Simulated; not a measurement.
# SiBBr: one candidate of a structure search

Where does this trial cell of SiBBr go when cell and atoms are let free, and does the end survive a random kick?

Program: an electronic-structure code. Level of theory: DFT PBE, scalar-relativistic, plane waves, PAW. These are calculated values, not measurements.

**1. The system as given**

Symmetry: P-3m1, No. 164, trigonal system. Conventional cell: a = 3.065 Å, b = 3.065 Å, c = 12.696 Å, α = 90.00°, β = 90.00°, γ = 120.00°. Around Si (site symmetry 3m) lie 3 Br at 2.28 Å and 3 B at 2.43 Å. B (site symmetry 3m) has 3 Si at 2.43 Å as nearest neighbours. Br (site symmetry 3m) is surrounded by 3 Si at 2.28 Å.

Coordinates:

```cif
data_structure
_symmetry_space_group_name_H-M 'P-3m1'
_symmetry_Int_Tables_number 164
_cell_length_a 3.0654
_cell_length_b 3.0654
_cell_length_c 12.6964
_cell_angle_alpha 90.000
_cell_angle_beta 90.000
_cell_angle_gamma 120.000
_cell_volume 103.32
loop_
_atom_site_label
_atom_site_type_symbol
_atom_site_symmetry_multiplicity
_atom_site_Wyckoff_symbol
_atom_site_fract_x
_atom_site_fract_y
_atom_site_fract_z
_atom_site_occupancy
Si1 Si 2 d 0.33333 0.66667 0.25625 1
B1 B 2 d 0.33333 0.66667 0.87475 1
Br1 Br 2 d 0.66667 0.33333 0.36984 1
```

Recipe of the guess: species swapped into a database cell of TeMoSe (P-3m1, No. 164), with B on the Te sites, Si on the Mo sites and Br on the Se sites. The dimensions are guesses.

**2. The guess as it stands, on a coarse mesh**

File input.yaml:

```yaml
crystal:
  lattice:
    - [3.06541349, 0.0, 0.0]
    - [-1.53270674, 2.65472595, 0.0]
    - [0.0, 0.0, 12.69640293]
  atoms:
    - { symbol: Si, position: [0.33333333, 0.66666667, 0.25625399] }
    - { symbol: Si, position: [0.66666667, 0.33333333, 0.74374601] }
    - { symbol: B, position: [0.33333333, 0.66666667, 0.87475401] }
    - { symbol: B, position: [0.66666667, 0.33333333, 0.12524599] }
    - { symbol: Br, position: [0.66666667, 0.33333333, 0.369836] }
    - { symbol: Br, position: [0.33333333, 0.66666667, 0.630164] }
basis:
  ecutwfc: 420
kpoints:
  mp_grid: { grid: [6, 6, 2] }
hamiltonian:
  xc: pbe
scf:
  occupations: { method: gaussian, width: 0.1 }
  lower_state_search: "off"
output:
  forces: true
  stress: true
  eigenvalues: true
```

Run with:

```sh
> dft run input.yaml --threads 1 --pin off --max-ram 2048MiB --backend cpu --events-out ev --progress --plain --runs-dir out
```

Output (excerpt; [...] marks lines left out):

```text
[...]
SCF converged after 9 iterations
Free energy (F): -7137.870348 eV
[...]
E sigma→0 (E₀):  -7137.863008 eV
Entropy (-TS):   -0.014679 eV (-2.447 meV/atom)
Fermi energy:    8.049915 eV
[...]
--- Forces (eV/Å), atoms counted from 1 ---
  atom   1  Si    -0.00000000    -0.00000000    -8.06466283
  atom   2  Si     0.00000000     0.00000000     8.06466283
  atom   3  B     -0.00000000    -0.00000000    -1.06522199
  atom   4  B      0.00000000     0.00000000     1.06522199
  atom   5  Br     0.00000000     0.00000000     6.54773802
  atom   6  Br    -0.00000000     0.00000000    -6.54773802
[...]
--- Stress (GPa, compression-positive) ---
       17.383260      -0.000000       0.000000
        0.000000      17.383260       0.000000
        0.000000       0.000000      21.133127
  P = ⅓ Tr σ = 18.6332 GPa (186.332 kbar)
--- Band table (eV; the first three rows and the last of 14) ---
  k-point 0: bands = ["-13.2273", "-13.1031", "-4.0970", "-3.6687", "-0.1740", "0.7915", "3.9630", "3.9630", "4.0135", "4.0135", "4.5612", "6.7425", "9.2886", "9.9889", "11.2692", "11.2692", "11.2763", "11.2763", "11.6021", "12.2156"]
[...]
```

It took 2.4 s on 1 thread of Arm Neoverse V1, shared host; peak memory 0.34 GiB.

From the probe: pressure 18.6 GPa, largest force 8.06 eV/Å, gap on this mesh none (metal). A guess like this is first relaxed loosely on the coarse mesh.

**3. Coarse relaxation**

Changes to input.yaml since step 2:

```diff
@@ -25 +25,6 @@
   eigenvalues: true
+relax:
+  adjacent_minimum: "off"
+  f_tol: 0.04
+  max_steps: 70
+  cell: { stress_tol: 0.4 }
```

Run with:

```sh
> dft run input.yaml --threads 1 --pin off --max-ram 2048MiB --backend cpu --events-out ev --progress --plain --runs-dir out
```

Output:

```text
Warning: RAYON_NUM_THREADS=1 ignored (pool sized by the plan → 1); use --threads N
Engine: dft, aarch64-unknown-linux-gnu
Pseudopotentials: kind: paw
Pseudopotential: Si, paw, valence charge 4, recommended cutoff 420 eV (normal), Si.paw
Pseudopotential: B, paw, valence charge 3, recommended cutoff 420 eV (normal), B.paw
Pseudopotential: Br, paw, valence charge 7, recommended cutoff 420 eV (normal), Br.paw
Functional definition: PBE
  parameter kappa = 0.804
  parameter beta = 0.06672455060314922
  exchange = pbe_x(kappa = kappa, mu = beta*pi^2/3)
  correlation = pbe_c(beta = beta)
Crystal: 6 atoms, lattice volume = 103.321 Å³
Basis set: ecut = 420 eV, 2011 PW (Γ), exchange–correlation on 48×48×180 points (8 copies of the dense FFT grid, shifted against one another)
Bands: 20, of which v1, the nominal top of the filled ones, is band 14 counted from 1 (13 counted from 0)
Symmetry: 12 space group operations
Space group: P-3m1 (ITA 164), of the structure as read, at distance tolerance 4.7e-5 Å
k-points: 14 of 72
Non-local potential: Si, projectors of the file, l = 0: 2, l = 1: 2, l = 2: 2
Non-local potential: B, projectors of the file, l = 0: 2, l = 1: 2, l = 2: 1
Non-local potential: Br, projectors of the file, l = 0: 2, l = 1: 2, l = 2: 2
PAW form: soft (Blöchl's): semilocal exchange-correlation on the pseudo side does not see the compensation charge
PAW one-centre angular grid: Si, 110 points (default); XC on 64 Gauss nodes
PAW one-centre angular grid: B, 110 points (default); XC on 64 Gauss nodes
PAW one-centre angular grid: Br, 110 points (default); XC on 64 Gauss nodes
Initial density: superposition of atomic densities (neutral atoms: chi_scale 0, normalization atom), corrected by the library's trained network
Initial wavefunctions: pseudopotential atomic-orbital guess
Functional: x = pbe(κ = 0.804, μ = 0.2195149727645171), c = pbe(β = 0.06672455060314922)
SCF iter   1: F=—  HF=-7137.894111 eV  |F-HF|=—  |Δ(HF+E_count)|=         —  Δρ=7.91e-3  dr2=1.20e-1  ethr=1.77e-3  ⟨swp⟩=7.5  Hψ=1811  notcnv=0
preconditioner: auto → none  [metal: Δε(μ)=0.023 eV  Ē_g=7.751 eV  σ=0.100 eV  W_gap=0.13  n_scr=8 (ndim 8)  ℏωp=17.9 eV  f_vac=0.000  D(μ)=2.87/eV (n_scr^D=8)  sad-step TF]
SCF iter   2: F=—  HF=-7137.880636 eV  |F-HF|=—  |Δ(HF+E_count)|=   1.35e-2  Δρ=5.07e-3  dr2=8.85e-2  ethr=4.29e-4  ⟨swp⟩=1.3  Hψ=398  notcnv=0
SCF iter   3: F=—  HF=-7137.905488 eV  |F-HF|=—  |Δ(HF+E_count)|=   2.49e-2  Δρ=5.70e-3  dr2=5.58e-1  ethr=3.16e-4  ⟨swp⟩=2.1  Hψ=510  notcnv=0  recentre
SCF iter   4: F=—  HF=-7137.870223 eV  |F-HF|=—  |Δ(HF+E_count)|=   3.53e-2  Δρ=6.86e-4  dr2=8.34e-4  ethr=3.16e-4  ⟨swp⟩=1.6  Hψ=388  notcnv=0  defer=4
SCF iter   5: F=—  HF=-7137.870363 eV  |F-HF|=—  |Δ(HF+E_count)|=   1.39e-4  Δρ=3.15e-4  dr2=5.19e-4  ethr=2.98e-6  ⟨swp⟩=2.0  Hψ=499  notcnv=0  defer=4
SCF iter   6: F=—  HF=-7137.870341 eV  |F-HF|=—  |Δ(HF+E_count)|=   2.16e-5  Δρ=9.83e-5  dr2=4.18e-5  ethr=1.85e-6  ⟨swp⟩=2.7  Hψ=411  notcnv=0  defer=4
SCF iter   7: F=—  HF=-7137.870347 eV  |F-HF|=—  |Δ(HF+E_count)|=   6.01e-6  Δρ=3.55e-5  dr2=2.41e-6  ethr=1.49e-7  ⟨swp⟩=2.1  Hψ=408  notcnv=0  defer=4
SCF iter   8: F=—  HF=-7137.870348 eV  |F-HF|=—  |Δ(HF+E_count)|=   8.87e-7  Δρ=1.16e-5  dr2=9.21e-7  ethr=8.61e-9  ⟨swp⟩=2.1  Hψ=440  notcnv=0  defer=4
SCF iter   9: F=-7137.870348 eV  HF=-7137.870348 eV  |F-HF|=9.53e-9  |Δ(HF+E_count)|=   2.96e-8  Δρ=2.42e-6  dr2=1.75e-8  ethr=3.57e-10  ⟨swp⟩=6.6  Hψ=1330  notcnv=0
SCF 1 converged in 9 iterations: F = -7137.870348 eV  dr2 = 1.75e-8
relax step   1: F+E_penalty+E_count = -7137.87034790 eV  Δ(F+E_penalty+E_count) = +0.000e0 eV  max|allowed force component| = 8.065e0 eV/Å  Δτ_max = 0.0000 Å  P = +18.633 GPa  Ω = 103.321 Å³  (9 SCF iters, dr2 threshold 1.00e-7 eV, accepted)
Crystal: 6 atoms, lattice volume = 105.544 Å³
Basis set: ecut = 420 eV, 2059 PW (Γ), exchange–correlation on 48×48×180 points (8 copies of the dense FFT grid, shifted against one another)
Initial density: handed on by an earlier stage of this run
Initial wavefunctions: those handed on with the density
iter 1 solved again at ethr=1.08e-3 eV; its pass at ethr=3.10e-3 eV (dr2=3.01e-1 eV) is discarded
SCF iter   1: F=—  HF=-7141.297298 eV  |F-HF|=—  |Δ(HF+E_count)|=         —  Δρ=1.27e-2  dr2=2.96e-1  ethr=1.08e-3  ⟨swp⟩=1.0  Hψ=2024  notcnv=0
preconditioner: auto → none  [metal: Δε(μ)=0.073 eV  Ē_g=8.959 eV  σ=0.100 eV  W_gap=0.35  n_scr=8 (ndim 8)  ℏωp=19.1 eV  f_vac=0.000  D(μ)=5.22/eV (n_scr^D=54)]
SCF iter   2: F=—  HF=-7141.225353 eV  |F-HF|=—  |Δ(HF+E_count)|=   7.19e-2  Δρ=5.03e-3  dr2=1.46e-1  ethr=1.06e-3  ⟨swp⟩=3.1  Hψ=533  notcnv=0
SCF iter   3: F=—  HF=-7141.223443 eV  |F-HF|=—  |Δ(HF+E_count)|=   1.91e-3  Δρ=4.21e-3  dr2=1.34e-1  ethr=5.20e-4  ⟨swp⟩=2.2  Hψ=401  notcnv=0
SCF iter   4: F=—  HF=-7141.210774 eV  |F-HF|=—  |Δ(HF+E_count)|=   1.27e-2  Δρ=9.24e-4  dr2=6.05e-4  ethr=4.80e-4  ⟨swp⟩=1.0  Hψ=392  notcnv=0  defer=1
SCF iter   5: F=—  HF=-7141.210686 eV  |F-HF|=—  |Δ(HF+E_count)|=   8.78e-5  Δρ=2.71e-4  dr2=1.52e-4  ethr=2.16e-6  ⟨swp⟩=2.1  Hψ=439  notcnv=0  defer=1
SCF iter   6: F=—  HF=-7141.210660 eV  |F-HF|=—  |Δ(HF+E_count)|=   2.63e-5  Δρ=4.73e-5  dr2=4.02e-6  ethr=5.43e-7  ⟨swp⟩=2.1  Hψ=400  notcnv=0  defer=1
SCF iter   7: F=-7141.210660 eV  HF=-7141.210660 eV  |F-HF|=1.61e-7  |Δ(HF+E_count)|=   1.10e-7  Δρ=2.06e-5  dr2=4.70e-7  ethr=2.14e-9  ⟨swp⟩=9.8  Hψ=1630  notcnv=0
SCF 2 converged in 7 iterations: F = -7141.210660 eV  dr2 = 4.70e-7
relax step   2: F+E_penalty+E_count = -7141.21065984 eV  Δ(F+E_penalty+E_count) = -3.340e0 eV  max|allowed force component| = 3.901e0 eV/Å  Δτ_max = 0.1911 Å  P = +7.135 GPa  Ω = 105.544 Å³  energy of the carried Pulay correction = -6.019e-4 eV  (7 SCF iters, dr2 threshold 6.00e-7 eV, accepted)
Crystal: 6 atoms, lattice volume = 108.043 Å³
Basis set: ecut = 420 eV, 2071 PW (Γ), exchange–correlation on 48×48×180 points (8 copies of the dense FFT grid, shifted against one another)
iter 1 solved again at ethr=1.97e-3 eV; its pass at ethr=3.10e-3 eV (dr2=5.51e-1 eV) is discarded
SCF iter   1: F=—  HF=-7142.750886 eV  |F-HF|=—  |Δ(HF+E_count)|=         —  Δρ=1.83e-2  dr2=5.41e-1  ethr=1.97e-3  ⟨swp⟩=1.0  Hψ=1935  notcnv=0
preconditioner: auto → none  [metal: Δε(μ)=0.025 eV  Ē_g=8.609 eV  σ=0.100 eV  W_gap=0.14  n_scr=8 (ndim 8)  ℏωp=18.9 eV  f_vac=0.000  D(μ)=6.69/eV (n_scr^D=66)]
SCF iter   2: F=—  HF=-7142.644219 eV  |F-HF|=—  |Δ(HF+E_count)|=   1.07e-1  Δρ=7.28e-3  dr2=2.76e-1  ethr=1.93e-3  ⟨swp⟩=2.5  Hψ=511  notcnv=0
SCF iter   3: F=—  HF=-7142.616072 eV  |F-HF|=—  |Δ(HF+E_count)|=   2.81e-2  Δρ=3.77e-3  dr2=5.52e-2  ethr=9.87e-4  ⟨swp⟩=2.2  Hψ=440  notcnv=0  defer=6
SCF iter   4: F=—  HF=-7142.610109 eV  |F-HF|=—  |Δ(HF+E_count)|=   5.96e-3  Δρ=1.64e-3  dr2=3.39e-3  ethr=1.97e-4  ⟨swp⟩=1.6  Hψ=307  notcnv=0  defer=6
SCF iter   5: F=—  HF=-7142.609888 eV  |F-HF|=—  |Δ(HF+E_count)|=   2.22e-4  Δρ=6.91e-4  dr2=4.66e-4  ethr=1.21e-5  ⟨swp⟩=2.2  Hψ=415  notcnv=0  defer=6
SCF iter   6: F=—  HF=-7142.609881 eV  |F-HF|=—  |Δ(HF+E_count)|=   6.09e-6  Δρ=1.88e-4  dr2=4.18e-5  ethr=1.66e-6  ⟨swp⟩=2.3  Hψ=360  notcnv=0  defer=3
SCF iter   7: F=—  HF=-7142.609889 eV  |F-HF|=—  |Δ(HF+E_count)|=   7.99e-6  Δρ=2.77e-5  dr2=1.12e-6  ethr=1.49e-7  ⟨swp⟩=1.6  Hψ=353  notcnv=0  defer=1
SCF iter   8: F=-7142.609890 eV  HF=-7142.609890 eV  |F-HF|=5.29e-8  |Δ(HF+E_count)|=   2.61e-7  Δρ=3.18e-6  dr2=6.12e-8  ethr=2.14e-9  ⟨swp⟩=8.3  Hψ=1477  notcnv=0
SCF 3 converged in 8 iterations: F = -7142.609890 eV  dr2 = 6.12e-8
relax step   3: F+E_penalty+E_count = -7142.60988967 eV  Δ(F+E_penalty+E_count) = -1.399e0 eV  max|allowed force component| = 2.143e0 eV/Å  Δτ_max = 0.1917 Å  P = +4.688 GPa  Ω = 108.043 Å³  energy of the carried Pulay correction = -1.264e-3 eV  (8 SCF iters, dr2 threshold 6.00e-7 eV, accepted)
[... from here on, the SCF cycles and remarks between the steps are left out ...]
relax step   4: F+E_penalty+E_count = -7144.62524514 eV  Δ(F+E_penalty+E_count) = -2.015e0 eV  max|allowed force component| = 2.198e0 eV/Å  Δτ_max = 0.1952 Å  P = +5.487 GPa  Ω = 113.546 Å³  energy of the carried Pulay correction = -2.667e-3 eV  (8 SCF iters, dr2 threshold 6.00e-7 eV, accepted)
relax step   5: F+E_penalty+E_count = -7146.53002740 eV  Δ(F+E_penalty+E_count) = -1.905e0 eV  max|allowed force component| = 1.721e0 eV/Å  Δτ_max = 0.1977 Å  P = +4.965 GPa  Ω = 120.105 Å³  energy of the carried Pulay correction = -4.250e-3 eV  (8 SCF iters, dr2 threshold 6.00e-7 eV, accepted)
relax step   6: F+E_penalty+E_count = -7147.68671849 eV  Δ(F+E_penalty+E_count) = -1.157e0 eV  max|allowed force component| = 8.826e-1 eV/Å  Δτ_max = 0.1950 Å  P = +1.719 GPa  Ω = 126.386 Å³  energy of the carried Pulay correction = -5.681e-3 eV  (8 SCF iters, dr2 threshold 6.00e-7 eV, accepted)
relax step   7: F+E_penalty+E_count = -7147.86204974 eV  Δ(F+E_penalty+E_count) = -1.753e-1 eV  max|allowed force component| = 7.120e-1 eV/Å  Δτ_max = 0.1963 Å  P = +0.114 GPa  Ω = 132.576 Å³  energy of the carried Pulay correction = -7.019e-3 eV  (7 SCF iters, dr2 threshold 6.00e-7 eV, accepted)
relax step   8: F+E_penalty+E_count = -7147.92261707 eV  Δ(F+E_penalty+E_count) = -6.057e-2 eV  max|allowed force component| = 6.336e-1 eV/Å  Δτ_max = 0.2000 Å  P = -1.341 GPa  Ω = 127.703 Å³  energy of the carried Pulay correction = -5.972e-3 eV  (7 SCF iters, dr2 threshold 6.00e-7 eV, accepted)
relax step   9: F+E_penalty+E_count = -7148.06147804 eV  Δ(F+E_penalty+E_count) = -1.389e-1 eV  max|allowed force component| = 3.011e-1 eV/Å  Δτ_max = 0.1949 Å  P = -1.000 GPa  Ω = 123.747 Å³  energy of the carried Pulay correction = -5.089e-3 eV  (7 SCF iters, dr2 threshold 6.00e-7 eV, accepted)
relax step  10: F+E_penalty+E_count = -7148.27787445 eV  Δ(F+E_penalty+E_count) = -2.164e-1 eV  max|allowed force component| = 5.214e-1 eV/Å  Δτ_max = 0.1969 Å  P = -0.874 GPa  Ω = 118.437 Å³  energy of the carried Pulay correction = -3.856e-3 eV  (8 SCF iters, dr2 threshold 6.00e-7 eV, accepted)
relax step  11: F+E_penalty+E_count = -7148.53074955 eV  Δ(F+E_penalty+E_count) = -2.529e-1 eV  max|allowed force component| = 6.838e-1 eV/Å  Δτ_max = 0.1947 Å  P = -0.237 GPa  Ω = 113.085 Å³  energy of the carried Pulay correction = -2.552e-3 eV  (8 SCF iters, dr2 threshold 6.00e-7 eV, accepted)
relax step  12: F+E_penalty+E_count = -7148.66487772 eV  Δ(F+E_penalty+E_count) = -1.341e-1 eV  max|allowed force component| = 3.840e-1 eV/Å  Δτ_max = 0.1949 Å  P = +0.166 GPa  Ω = 109.346 Å³  energy of the carried Pulay correction = -1.602e-3 eV  (8 SCF iters, dr2 threshold 6.00e-7 eV, accepted)
relax step  13: F+E_penalty+E_count = -7148.67990503 eV  Δ(F+E_penalty+E_count) = -1.503e-2 eV  max|allowed force component| = 6.436e-2 eV/Å  Δτ_max = 0.0632 Å  P = +0.188 GPa  Ω = 107.853 Å³  energy of the carried Pulay correction = -1.214e-3 eV  (7 SCF iters, dr2 threshold 6.00e-7 eV, accepted)
relax step  14: F+E_penalty+E_count = -7148.68012764 eV  Δ(F+E_penalty+E_count) = -2.226e-4 eV  max|allowed force component| = 2.455e-2 eV/Å  Δτ_max = 0.0108 Å  P = -0.195 GPa  Ω = 108.050 Å³  energy of the carried Pulay correction = -1.265e-3 eV  (5 SCF iters, dr2 threshold 2.59e-7 eV, accepted)
Basis set: ecut = 420 eV, 2091 PW (Γ), exchange–correlation on 48×48×144 points (8 copies of the dense FFT grid, shifted against one another)
Initial wavefunctions: pseudopotential atomic-orbital guess (no wavefunctions were taken with the density)
iter 1 solved again at ethr=5.05e-6 eV; its pass at ethr=3.10e-3 eV (dr2=1.41e-3 eV) is discarded
SCF iter   1: F=—  HF=-7148.718696 eV  |F-HF|=—  |Δ(HF+E_count)|=         —  Δρ=6.61e-4  dr2=6.46e-5  ethr=5.05e-6  ⟨swp⟩=3.1  Hψ=2423  notcnv=0
preconditioner: auto → Kerker (q_TF=auto, 2.178 Å⁻¹)  [metal: Δε(μ)=0.087 eV  Ē_g=9.670 eV  σ=0.100 eV  W_gap=0.46  n_scr=24 (ndim 8)  ℏωp=18.9 eV  f_vac=0.004  D(μ)=2.20/eV (n_scr^D=6)]
SCF iter   2: F=—  HF=-7148.719028 eV  |F-HF|=—  |Δ(HF+E_count)|=   3.33e-4  Δρ=3.56e-4  dr2=1.62e-5  ethr=2.31e-7  ⟨swp⟩=2.1  Hψ=465  notcnv=0
SCF iter   3: F=—  HF=-7148.719135 eV  |F-HF|=—  |Δ(HF+E_count)|=   1.07e-4  Δρ=3.47e-5  dr2=2.57e-7  ethr=5.78e-8  ⟨swp⟩=2.0  Hψ=448  notcnv=0
SCF iter   4: F=—  HF=-7148.719134 eV  |F-HF|=—  |Δ(HF+E_count)|=   7.36e-7  Δρ=2.23e-6  dr2=7.76e-9  ethr=9.18e-10  ⟨swp⟩=2.2  Hψ=506  notcnv=0
SCF iter   5: F=-7148.719134 eV  HF=-7148.719134 eV  |F-HF|=1.82e-12  |Δ(HF+E_count)|=   2.43e-9  Δρ=6.89e-7  dr2=1.44e-9  ethr=1.37e-11  ⟨swp⟩=7.1  Hψ=1435  notcnv=0
SCF 15 converged in 5 iterations: F = -7148.719134 eV  dr2 = 1.44e-9
relax step  15: F+E_penalty+E_count = -7148.71913448 eV  Δ(F+E_penalty+E_count) = -3.901e-2 eV  max|allowed force component| = 2.834e-2 eV/Å  Δτ_max = 0.0000 Å  P = +0.177 GPa  Ω = 108.050 Å³  stress off target by 2.32e-1 GPa  SCF on the basis re-selected at this cell (its energy is not comparable with the rows above)  (5 SCF iters)
basis re-selected at this cell: Δ(F+E_penalty+E_count) = -3.901e-2 eV, ΔP = +0.372 GPa vs the last step (what re-selecting the basis moved, of the pressure what is left beyond the Pulay correction that the steps carried, after the strain that the cell walked since its last selection, with what the two solves' SCF thresholds leave and, on support functions, any second-order correction that the steps lacked; it is no measure of the basis error at this ecutwfc). The dense FFT grid was sized anew with the basis: this SCF ran on 24×24×72 points, the steps before it on 24×24×90, so part of this shift can come from that change (see relax.cell in the input reference). This SCF's stress stands 2.32e-1 GPa from its target on what of the cell is left free (relax.cell.stress_tol is 4.00e-1 GPa) and its largest allowed force component is 2.83e-2 eV/Å (relax.f_tol is 4.00e-2 eV/Å): within both
SCF converged after 5 iterations
Free energy (F): -7148.719134 eV
Harris-Foulkes:  -7148.719134 eV  (|F-HF|=1.82e-12)
Internal energy: -7148.708150 eV  (E = F + TS)
E sigma→0 (E₀):  -7148.713642 eV
Entropy (-TS):   -0.010985 eV (-1.831 meV/atom)
Fermi energy:    6.374259 eV
--- Per-component energies (eV) ---
  E_band       = -1.867200
  E_kinetic    = 442.190945
  E_local      = -546.457531  (includes V_loc(G=0)·N_el)
  E_nonlocal   = 214.534294
  E_hartree    = 147.776136
  E_xc         = -701.661273
  E_vxc        = -374.476979  (∫ρ·V_xc dr)
  E_paw        = -5675.687980  (= ΣΔE_a)
  E_vpaw       = -33.209705  (= ΣTr[D̂ρ^β])
  E_aug_tail   = 0.000007  (compensation charges beyond the density's cutoff)
  E_ewald      = -1029.402748
  E_smearing   = -0.010985  (= −TS)
  E_closure    = 0.000000  (closes the sum)
  Σ components = -7148.719134   (vs F -7148.719134, Δ=0.00e0)
--- Forces (eV/Å), atoms counted from 1 ---
  atom   1  Si    -0.00000000     0.00000000    -0.01766748
  atom   2  Si     0.00000000    -0.00000000     0.01766748
  atom   3  B     -0.00000000     0.00000000     0.02834450
  atom   4  B      0.00000000    -0.00000000    -0.02834450
  atom   5  Br    -0.00000000     0.00000000     0.01874677
  atom   6  Br     0.00000000    -0.00000000    -0.01874677
  max |Σ_I F_I| component: 7.40e-17 eV/Å
--- Stress (GPa, compression-positive) ---
        0.231883       0.000000       0.000000
        0.000000       0.231883      -0.000000
        0.000000      -0.000000       0.066575
  P = ⅓ Tr σ = 0.1768 GPa (1.768 kbar)
--- Band table (eV; the first three rows and the last of 14) ---
  k-point 0: bands = ["-9.8703", "-9.6457", "-6.8134", "-3.6859", "-0.5823", "2.5460", "3.7772", "3.7772", "4.4581", "4.4581", "5.3339", "5.6451", "5.6451", "6.7425", "6.7425", "6.9062", "9.6354", "9.6354", "10.4482", "10.8710"]
  k-point 1: bands = ["-9.8209", "-9.7057", "-6.7647", "-3.8497", "0.0425", "1.5672", "3.7981", "3.7981", "4.3996", "4.3996", "5.7405", "5.7405", "6.2912", "6.6753", "6.6753", "6.8431", "9.6335", "9.6335", "10.2780", "10.6384"]
  k-point 2: bands = ["-9.6939", "-9.4928", "-6.4608", "-3.3844", "-0.3335", "1.7746", "2.6435", "2.9453", "3.2724", "4.1481", "4.2829", "5.3252", "5.5357", "6.0683", "6.4470", "7.7221", "9.7134", "10.6792", "10.7252", "10.9031"]
  k-point 13: bands = ["-8.9300", "-8.9300", "-3.1985", "-3.1985", "-0.7489", "-0.7489", "-0.0568", "1.3089", "1.4746", "1.4746", "3.1388", "3.6129", "3.6129", "3.8020", "7.5818", "7.5818", "10.3412", "11.9880", "11.9880", "13.0628"]
--- Relaxed structure (14 steps of the walk, 14 accepted, 1 SCFs on fresh bases) ---
  F+E_penalty+E_count = -7148.71913448 eV   max|allowed force component| = 2.834e-2 eV/Å   (the final SCF, on the basis selected at the relaxed cell)
  cell:  # Å, volume = 108.0498 Å³
    - [3.520835908520531, -3.3156301215391327e-9, -6.660235149081373e-18]
    - [-1.7604179513888454, 3.0491333409930585, 3.3301175691089292e-18]
    - [-2.7585521308572985e-17, -8.098830076665966e-33, 10.064718585553557]
  atoms:
    - { symbol: Si, position: [0.33333333333333326, 0.6666666666666665, 0.09784570561526863] }
    - { symbol: Si, position: [0.6666666666666666, 0.33333333333333326, 0.9021542943847313] }
    - { symbol: B, position: [0.33333333333333326, 0.6666666666666665, 0.8636312878446915] }
    - { symbol: B, position: [0.6666666666666666, 0.33333333333333326, 0.13636871215530844] }
    - { symbol: Br, position: [0.6666666666666666, 0.33333333333333326, 0.3415244530941938] }
    - { symbol: Br, position: [0.33333333333333326, 0.6666666666666665, 0.6584755469058058] }
```

It took 39 s on 1 thread of Arm Neoverse V1, shared host; peak memory 0.36 GiB.

Relaxation path:

| step | E - E(step 1) (eV/cell) | largest force component (eV/Å) | pressure (GPa) | volume (Å³) |
| --- | --- | --- | --- | --- |
| 1 | 0.0000 | 8.0647 | 18.63 | 103.32 |
| 2 | -3.3403 | 3.9011 | 7.13 | 105.54 |
| 3 | -4.7395 | 2.1431 | 4.69 | 108.04 |
| 4 | -6.7549 | 2.1982 | 5.49 | 113.55 |
| 5 | -8.6597 | 1.7206 | 4.97 | 120.11 |
| 6 | -9.8164 | 0.8826 | 1.72 | 126.39 |
| 7 | -9.9917 | 0.7120 | 0.11 | 132.58 |
| 8 | -10.0523 | 0.6336 | -1.34 | 127.70 |
| 9 | -10.1911 | 0.3011 | -1.00 | 123.75 |
| 10 | -10.4075 | 0.5214 | -0.87 | 118.44 |
| 11 | -10.6604 | 0.6838 | -0.24 | 113.09 |
| 12 | -10.7945 | 0.3840 | 0.17 | 109.35 |
| 13 | -10.8096 | 0.0644 | 0.19 | 107.85 |
| 14 | -10.8098 | 0.0246 | -0.20 | 108.05 |
| 15 | -10.8488 | 0.0283 | 0.18 | 108.05 |

Step 1 is the start. Step 15 repeats the geometry before it on a plane-wave basis chosen anew for that cell, so its energy need not be comparable with the rows above.

|  | before | after | change |
| --- | --- | --- | --- |
| a (Å) | 3.065 | 3.521 | +14.9 % |
| b (Å) | 3.065 | 3.521 | +14.9 % |
| c (Å) | 12.696 | 10.065 | -20.7 % |
| volume (Å³/atom) | 17.22 | 18.01 | +4.6 % |
| shortest distance (Å) | 2.283 | 2.065 | -9.6 % |
| space group (0.01 Å) | P-3m1 | P-3m1 | same |

Forces and stress were held to the start's 12 operations: a distortion of lower symmetry was not tested.

(Part 1 of 4 ends here.)
